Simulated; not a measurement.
# Ga2HgTe4: a trial structure relaxed, part 3 of 3

Where does Ga2HgTe4 go from the start given, structure listed in a database for this formula (I-4, No. 82)?

DFT PBE, scalar-relativistic, plane waves, PAW. The steps go on from the part before.

## (4) Variant: occupations.method fermi_dirac, occupations.width 0.1, scf.algorithm direct_min

input.yaml reads:

```yaml
crystal:
  lattice:
    - [-3.1335435046, 3.1335435046, 6.0048691748]
    - [3.1335435046, -3.1335435046, 6.0048691748]
    - [3.1335435046, 3.1335435046, -6.0048691748]
  atoms:
    - { symbol: Ga, position: [0.5, 0.5, 0.0] }
    - { symbol: Ga, position: [0.25, 0.75, 0.5] }
    - { symbol: Hg, position: [0.0, 0.0, 0.0] }
    - { symbol: Te, position: [0.6086375655, 0.1372978018, 0.0230630604] }
    - { symbol: Te, position: [0.8627021982, 0.8857652585, 0.4713397637] }
    - { symbol: Te, position: [0.4144254949, 0.3913624345, 0.5286602363] }
    - { symbol: Te, position: [0.1142347415, 0.5855745051, 0.9769369396] }
basis:
  ecutwfc: 420
kpoints:
  mp_grid: { grid: [6, 6, 6] }
hamiltonian:
  xc: pbe
scf:
  occupations: { method: fermi_dirac, width: 0.1 }
  algorithm: direct_min
output:
  forces: true
  eigenvalues: true
  stress: true
```

Run with:

```bash
> dft run input.yaml --threads 1 --pin off --max-ram 2560MiB --backend cpu --events-out ev --progress --plain --runs-dir out
```

The log of the run, cut to the lines that bear on the results:

```text
Warning: RAYON_NUM_THREADS=1 ignored (pool sized by the plan → 1); use --threads N
[...]
Pseudopotentials: kind: paw
Pseudopotential: Ga, paw, valence charge 13, recommended cutoff 420 eV (normal), Ga.paw
Pseudopotential: Hg, paw, valence charge 20, recommended cutoff 420 eV (normal), Hg.paw
Pseudopotential: Te, paw, valence charge 16, recommended cutoff 420 eV (normal), Te.paw
Functional definition: PBE
[...]
Crystal: 7 atoms, lattice volume = 235.850 Å³
[...]
  atom   4  Te    -0.00067248     0.00001873    -0.00479092
  atom   5  Te     0.00001873     0.00067248     0.00479092
  atom   6  Te    -0.00001873    -0.00067248     0.00479092
  atom   7  Te     0.00067248    -0.00001873    -0.00479092
[...]
--- Stress (GPa, compression-positive) ---
       -0.013586       0.000000      -0.000000
       -0.000000      -0.013586       0.000000
       -0.000000       0.000000       0.021603
  P = ⅓ Tr σ = -0.0019 GPa (-0.019 kbar)
--- Band table (eV; the first three rows and the last of 36) ---
[...]
```

It took 2.8 min on 1 thread of Arm Neoverse V1, shared host; peak memory 1.3 GiB.

```
    run     ending        energy change  pressure (GPa)  gap (eV)  force (eV/Å)  cycles     time
 step 3  converged                    0             0.0      0.67          0.00       -  6.8 min
variant  converged  +0.1 meV/atom (σ→0)             0.0      0.67          0.00       5  2.8 min
```

Changing the smearing and solver hardly moves the energy: +0.1 meV/atom.

## (5) Results

What follows sums up all 3 parts. Changes of volume or cell count from the first structure of part 1.

Formation energies count from the elements, computed with the same settings in runs not shown here.

```
                          quantity                                                                       value
               cell (conventional)  a = 6.267 Å, b = 6.267 Å, c = 12.010 Å, α = 90.00°, β = 90.00°, γ = 90.00°
                       space group                                                                I-4 (No. 82)
                            volume                                                               33.69 Å³/atom
                   gap on the mesh                                                                     0.67 eV
formation energy from the elements                                                              -0.304 eV/atom
```

The space group stayed I-4, and from the first guess the volume went from 32.76 to 33.69 Å³/atom. With -0.30 eV/atom it lies under the elements, which doesn't yet make it stable against other compounds of them. These runs have no spin-orbit coupling; with Hg, Te it would split and shift bands.
